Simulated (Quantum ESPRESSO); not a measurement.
Wanted: the native input for a Quantum ESPRESSO 7.5 run.

```yaml
Task: band structure
Functional: PBEsol
Potentials_or_basis: GBRV 1.5 PBEsol
Cutoff: 762 eV
Density_cutoff: 6095 eV
k_mesh: 11 × 11 × 7
Occupations: fermi-dirac, width 0.05 eV
Spin: collinear spin, ferromagnetic start
Starting_moments: "[0.6, 2.0] μB"
Mixing_beta: 0.3
Most_SCF_iterations: 120
SCF_threshold: 4e-10 Ry
```

CoIr:

```xyz
2
Lattice="2.6746 0.0000 0.0000 -1.3373 2.3163 0.0000 0.0000 0.0000 4.1025" Properties=species:S:1:pos:R:3 pbc="T T T"
Ir    1.3373    0.7721    2.0513
Co    0.0000    0.0000    0.0000
```

The cell comes from a database or a generator and needn't be the stable form of this composition.

One way to write it, as run:

pw.in

```
&CONTROL
  calculation = 'scf'
  prefix = 'pwscf'
  outdir = './tmp'
  pseudo_dir = './pseudo'
  tprnfor = .true.
  tstress = .true.
  disk_io = 'low'
/
&SYSTEM
  ibrav = 0
  celldm(1) = 8
  nat = 2
  ntyp = 2
  ecutwfc = 56
  ecutrho = 448
  nbnd = 27
  occupations = 'smearing'
  smearing = 'fd'
  degauss = 0.00367493
  nspin = 2
  starting_magnetization(1) = 0.04
  starting_magnetization(2) = 0.1176
/
&ELECTRONS
  conv_thr = 4d-10
  electron_maxstep = 120
  mixing_beta = 0.3
/
ATOMIC_SPECIES
Ir   192.2170 ir_pbesol_v1.2.uspp.F.UPF
Co    58.9332 co_pbesol_v1.2.uspp.F.UPF
CELL_PARAMETERS alat
  0.6317920971918   0.0000000000000   0.0000000000000
 -0.3158960486077   0.5471480060875   0.0000000000000
  0.0000000000000   0.0000000000000   0.9690801388157
ATOMIC_POSITIONS crystal
Ir     0.6666666667    0.3333333333    0.5000000000
Co     0.0000000000    0.0000000000    0.0000000000
K_POINTS automatic
11 11 7 0 0 0
```

bands.in

```
&CONTROL
  calculation = 'bands'
  prefix = 'pwscf'
  outdir = './tmp'
  pseudo_dir = './pseudo'
  disk_io = 'low'
  verbosity = 'high'
/
&SYSTEM
  ibrav = 0
  celldm(1) = 8
  nat = 2
  ntyp = 2
  ecutwfc = 56
  ecutrho = 448
  nbnd = 27
  occupations = 'smearing'
  smearing = 'fd'
  degauss = 0.00367493
  nspin = 2
  starting_magnetization(1) = 0.04
  starting_magnetization(2) = 0.1176
/
&ELECTRONS
  conv_thr = 1d-08
  electron_maxstep = 120
  mixing_beta = 0.3
  diago_full_acc = .true.
  startingwfc = 'random'
/
ATOMIC_SPECIES
Ir   192.2170 ir_pbesol_v1.2.uspp.F.UPF
Co    58.9332 co_pbesol_v1.2.uspp.F.UPF
CELL_PARAMETERS alat
  0.6317920971918   0.0000000000000   0.0000000000000
 -0.3158960486077   0.5471480060875   0.0000000000000
  0.0000000000000   0.0000000000000   0.9690801388157
ATOMIC_POSITIONS crystal
Ir     0.6666666667    0.3333333333    0.5000000000
Co     0.0000000000    0.0000000000    0.0000000000
K_POINTS crystal
60
 0.0000000000  0.0000000000  0.0000000000 1
 0.0714285714  0.0000000000  0.0000000000 1
 0.1428571429  0.0000000000  0.0000000000 1
 0.2142857143  0.0000000000  0.0000000000 1
 0.2857142857  0.0000000000  0.0000000000 1
 0.3571428571  0.0000000000  0.0000000000 1
 0.4285714286  0.0000000000  0.0000000000 1
 0.5000000000  0.0000000000  0.0000000000 1
 0.4583333333  0.0833333333  0.0000000000 1
 0.4166666667  0.1666666667  0.0000000000 1
 0.3750000000  0.2500000000  0.0000000000 1
 0.3333333333  0.3333333333  0.0000000000 1
 0.2962962963  0.2962962963  0.0000000000 1
 0.2592592593  0.2592592593  0.0000000000 1
 0.2222222222  0.2222222222  0.0000000000 1
 0.1851851852  0.1851851852  0.0000000000 1
 0.1481481481  0.1481481481  0.0000000000 1
 0.1111111111  0.1111111111  0.0000000000 1
 0.0740740741  0.0740740741  0.0000000000 1
 0.0370370370  0.0370370370  0.0000000000 1
 0.0000000000  0.0000000000  0.0000000000 1
 0.0000000000  0.0000000000  0.1250000000 1
 0.0000000000  0.0000000000  0.2500000000 1
 0.0000000000  0.0000000000  0.3750000000 1
 0.0000000000  0.0000000000  0.5000000000 1
 0.0625000000  0.0000000000  0.5000000000 1
 0.1250000000  0.0000000000  0.5000000000 1
 0.1875000000  0.0000000000  0.5000000000 1
 0.2500000000  0.0000000000  0.5000000000 1
 0.3125000000  0.0000000000  0.5000000000 1
 0.3750000000  0.0000000000  0.5000000000 1
 0.4375000000  0.0000000000  0.5000000000 1
 0.5000000000  0.0000000000  0.5000000000 1
 0.4666666667  0.0666666667  0.5000000000 1
 0.4333333333  0.1333333333  0.5000000000 1
 0.4000000000  0.2000000000  0.5000000000 1
 0.3666666667  0.2666666667  0.5000000000 1
 0.3333333333  0.3333333333  0.5000000000 1
 0.3030303030  0.3030303030  0.5000000000 1
 0.2727272727  0.2727272727  0.5000000000 1
 0.2424242424  0.2424242424  0.5000000000 1
 0.2121212121  0.2121212121  0.5000000000 1
 0.1818181818  0.1818181818  0.5000000000 1
 0.1515151515  0.1515151515  0.5000000000 1
 0.1212121212  0.1212121212  0.5000000000 1
 0.0909090909  0.0909090909  0.5000000000 1
 0.0606060606  0.0606060606  0.5000000000 1
 0.0303030303  0.0303030303  0.5000000000 1
 0.0000000000  0.0000000000  0.5000000000 1
 0.5000000000  0.0000000000  0.5000000000 1
 0.5000000000  0.0000000000  0.3750000000 1
 0.5000000000  0.0000000000  0.2500000000 1
 0.5000000000  0.0000000000  0.1250000000 1
 0.5000000000  0.0000000000  0.0000000000 1
 0.3333333333  0.3333333333  0.0000000000 1
 0.3333333333  0.3333333333  0.1000000000 1
 0.3333333333  0.3333333333  0.2000000000 1
 0.3333333333  0.3333333333  0.3000000000 1
 0.3333333333  0.3333333333  0.4000000000 1
 0.3333333333  0.3333333333  0.5000000000 1
```

Potentials or basis: GBRV 1.5 PBEsol.

The run is started by

```bash
$ OMP_NUM_THREADS=1 mpirun -n 2 pw.x -nk 2 -in pw.in > pw.out
$ OMP_NUM_THREADS=1 mpirun -n 2 pw.x -nk 2 -in bands.in > bands.out
```

Results of the run:

```yaml
Pressure: -4.2 GPa
Band_gap_on_the_k_mesh: none (metal or under the smearing width)
Net_moment: 2.04 μB per cell
Absolute_moment: 2.22 μB per cell
Site_moments: Ir +0.33; Co +1.77 μB
Valence_electrons_inside_the_program's_atomic_spheres: Ir 12.32; Co 15.75
```

Caveat: spin-orbit coupling is left out, which moves the levels of the heavy elements.

Wall time 2.2 min on 2 MPI ranks on Intel(R) Xeon(R) Processor @ 2.50GHz (Skylake/Cascade Lake), on a shared host, peak memory 0.3 GiB a rank.
